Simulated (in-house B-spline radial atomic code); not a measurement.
**Ni²⁺: a fraction of an electron removed from 3d**

Aim: the energy of Ni²⁺ as a fraction of an electron is removed from 3d, to see how far it bends away from a straight line.

Program: in-house B-spline radial atomic code version 1. Level of theory: scalar-relativistic (spin-free one-electron X2C) M06-L, spin-polarised, spherical fractional occupations, Fermi nucleus, basis-set limit. These are calculated values, not measurements, unless marked.

## Step 1: What is computed

| Property | Result |
| --- | --- |
| element | nickel (Z = 28) |
| charge | +2 |
| electrons | 26 |
| configuration | [Ar] 3d8 |
| Hamiltonian | scalar-relativistic (X2C) |
| nucleus | Fermi, rms radius 3.776 fm |

Outer shells as boxes (Hund's rule):

[Ar] 3d8
```
[Ar] core
3d [↑↓][↑↓][↑↓][↑ ][↑ ]
```

Where spins are not typed, each open shell is filled with up spins first.

## Step 2: The start, at fraction 0

Input settings:

```ini
Z = 28
electrons = 26.0
configuration = [Ar] 3d8
hamiltonian = x2c
method = m06l
spin_polarised = True
nucleus = fermi
rms_radius = 3.7757
mass_number = 58
atomic_mass = 57.93534165
speed_of_light = 137.035999084
```

## Step 3: 0.08 electron removed from 3d

The settings differ from step 2 so:

```diff
@@ -1,4 +1,4 @@
 Z = 28
-electrons = 26.0
-configuration = [Ar] 3d8
+electrons = 25.92
+configuration = [Ar] 3d7.92
 hamiltonian = x2c
```

## Step 4: 0.23 electron removed from 3d

The settings differ from step 3 so:

```diff
@@ -1,4 +1,4 @@
 Z = 28
-electrons = 25.92
-configuration = [Ar] 3d7.92
+electrons = 25.77
+configuration = [Ar] 3d7.77
 hamiltonian = x2c
```

## Step 5: 0.32 electron removed from 3d

The settings differ from step 4 so:

```diff
@@ -1,4 +1,4 @@
 Z = 28
-electrons = 25.77
-configuration = [Ar] 3d7.77
+electrons = 25.68
+configuration = [Ar] 3d7.68
 hamiltonian = x2c
```

## Step 6: 0.38 electron removed from 3d

The settings differ from step 5 so:

```diff
@@ -1,4 +1,4 @@
 Z = 28
-electrons = 25.68
-configuration = [Ar] 3d7.68
+electrons = 25.62
+configuration = [Ar] 3d7.62
 hamiltonian = x2c
```

## Step 7: 0.5 electron removed from 3d

The settings differ from step 6 so:

```diff
@@ -1,4 +1,4 @@
 Z = 28
-electrons = 25.62
-configuration = [Ar] 3d7.62
+electrons = 25.5
+configuration = [Ar] 3d7.5
 hamiltonian = x2c
```

## Step 8: 0.63 electron removed from 3d

The settings differ from step 7 so:

```diff
@@ -1,4 +1,4 @@
 Z = 28
-electrons = 25.5
-configuration = [Ar] 3d7.5
+electrons = 25.37
+configuration = [Ar] 3d7.37
 hamiltonian = x2c
```

## Step 9: 1 electron removed from 3d

The settings differ from step 8 so:

```diff
@@ -1,4 +1,4 @@
 Z = 28
-electrons = 25.37
-configuration = [Ar] 3d7.37
+electrons = 25.0
+configuration = [Ar] 3d7
 hamiltonian = x2c
```

How does the energy change with the fraction, and which way and how far does it bend from the straight line between the ends?

As calculated:

| fraction | energy change (eV) | less the straight line (eV) | level 3d down (eV) | sum of <r²> (bohr²) |
| --- | --- | --- | --- | --- |
| 0 | 0.0000 | 0.0000 | -26.467 | 15.538 |
| 0.08 | 2.1698 | -0.6378 | -27.781 | 15.278 |
| 0.23 | 6.5246 | -1.5471 | -30.295 | 14.815 |
| 0.32 | 9.3204 | -1.9099 | -31.836 | 14.551 |
| 0.38 | 11.2616 | -2.0743 | -32.875 | 14.380 |
| 0.5 | 15.3328 | -2.2144 | -34.984 | 14.050 |
| 0.63 | 20.0316 | -2.0780 | -37.311 | 13.708 |
| 1 | 35.0945 | 0.0000 | -44.166 | 12.813 |

From fraction 0 to 1 the energy changes by 35.095 eV. It sags under the straight line by up to 2.21 eV (at 0.5); exact theory is straight between whole electron numbers, so this convex bend is an error (delocalisation) that favours fractional charges. Slater's transition state, the slope from the orbital energy at fraction 0.5 (Janak's theorem), gives 34.984 eV for the whole step. The tabulated ionisation energy is 35.187 ± 0.019 eV (measured; NIST Atomic Spectra Database), so the whole step is off by -0.09 eV, and minus the highest level at fraction 0 (26.467 eV) by -8.72 eV. Open shells are averaged (over orientations, and over spins where the run is restricted), while tables refer to the lowest levels.

Members of this set that are not shown: 2 did not converge.

**Sources of the measured values.**

NIST Atomic Spectra Database reports: ionisation energy of Ni²⁺ 35.187 ± 0.019 eV.

Time and hardware: 8 timed runs behind this took 0.53 to 1.8 s of wall time each (median 1.2 s), on one thread (processor not recorded).
